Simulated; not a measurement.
**AgSb3: a trial structure relaxed**

Aim: relax a trial structure of AgSb3 and see where it ends.

Method: DFT PBE+D3(BJ), scalar-relativistic, plane waves, PAW.

## Step 1: The structure to begin with

The structure is orthorhombic, space group Pmm2 (No. 25). Conventional cell: a = 3.160 Å, b = 3.160 Å, c = 24.000 Å, α = 90.00°, β = 90.00°, γ = 90.00°. Around Ag (site symmetry mm2) lie 2 Sb at 2.72 Å. Sb (site symmetry mm2) has 1 Ag at 2.72 Å as nearest neighbours. Sb (site symmetry mm2) has 4 Sb at 3.16 Å as nearest neighbours.

Structure file:

```
CELL_PARAMETERS angstrom
3.15979 0.00000 0.00000
0.00000 3.15979 0.00000
0.00000 0.00000 24.00000
ATOMIC_POSITIONS crystal
Ag 0.00000 0.00000 0.42125
Sb 0.00000 0.00000 0.53454
Sb 0.00000 0.00000 0.30796
Sb 0.00000 0.50000 0.69204
```

Recipe of the guess: two kinds of sheet as a bilayer. Its size is a rough estimate.

It is a sheet, periodic along a and b, with vacuum along c; volumes and pressures of the box carry no meaning, and space groups named for it are those of the box.

## Step 2: The guess as it stands, on a coarse mesh

The input, input.yaml:

```yaml
crystal:
  lattice:
    - [3.15979485, 0.0, 0.0]
    - [0.0, 3.15979485, 0.0]
    - [0.0, 0.0, 24.0]
  atoms:
    - { symbol: Ag, position: [0.0, 0.0, 0.42125] }
    - { symbol: Sb, position: [0.0, 0.0, 0.53453602] }
    - { symbol: Sb, position: [0.0, 0.0, 0.30796398] }
    - { symbol: Sb, position: [0.0, 0.5, 0.69203602] }
  periodic: [true, true, false]
basis:
  ecutwfc: 420
kpoints:
  mp_grid: { grid: [6, 6, 1] }
hamiltonian:
  xc: pbe
  dispersion: d3bj
scf:
  occupations: { method: gaussian, width: 0.1 }
  lower_state_search: "off"
output:
  forces: true
  stress: true
  eigenvalues: true
```

Started as:

```bash
> dft run input.yaml --threads 1 --pin off --max-ram 2560MiB --backend cpu --events-out ev --progress --plain --runs-dir out
```

Log (excerpt; [...] marks lines left out):

```text
Warning: crystal.periodic: the lattice vector that does not repeat stood 0.000° off the slab's normal, 24.000 Å along it as the deck builds it. The run solves the slab on a vector along the normal, 42.235 Å long, with every atom where it was (on the deck's vector they left 14.78 Å outside [...]
Warning: RAYON_NUM_THREADS=1 ignored (pool sized by the plan → 1); use --threads N
[...]
Pseudopotentials: kind: paw
Pseudopotential: Ag, paw, valence charge 19, recommended cutoff 420 eV (normal), Ag.paw
Pseudopotential: Sb, paw, valence charge 15, recommended cutoff 420 eV (normal), Sb.paw
Functional definition: PBE
[...]
Crystal: 4 atoms, lattice volume = 421.692 Å³
Basis set: ecut = 420 eV, 8309 PW (Γ), exchange–correlation on 48×48×576 points (8 copies of the dense FFT grid, shifted against one another)
[...]
SCF iter   9: F=-27044.268753 eV  HF=-27044.268753 eV  |F-HF|=2.68e-8  |Δ(HF+E_count)|=   4.10e-8  Δρ=2.00e-6  dr2=5.04e-8  ethr=1.56e-10  ⟨swp⟩=16.1  Hψ=4150  notcnv=0
[...]
SCF converged after 9 iterations
Free energy (F): -27044.268753 eV
[...]
E sigma→0 (E₀):  -27044.258540 eV
Entropy (-TS):   -0.020424 eV (-5.106 meV/atom)
Fermi energy:    -4.682671 eV
[...]
--- Forces (eV/Å), atoms counted from 1 ---
  atom   1  Ag     0.00000000     0.00000000    -0.04991993
  atom   2  Sb     0.00000000     0.00000000     0.24614876
  atom   3  Sb     0.00000000     0.00000000     0.15274590
  atom   4  Sb     0.00000000     0.00000000    -0.34894368
[...]
--- 2D stress c σ (N/m, compression-positive) ---
       -8.283064       0.000000       0.000000
        0.000000      -7.203769       0.000000
        0.000000       0.000000       0.000000
  P = ½ c Tr σ = -7.7434 N/m
--- Band table (eV; the first three rows and the last of 16) ---
[...]
  ° read free of the cell's end (the report's vacuum.weakly_bound_levels)
```

It took 24 s on 1 thread of Arm Neoverse V1, shared host; peak memory 0.63 GiB.

Read-out: largest force 0.35 eV/Å, gap on this mesh none (metal). A cheap, loose relaxation comes first.

[end of part 1 of 3]
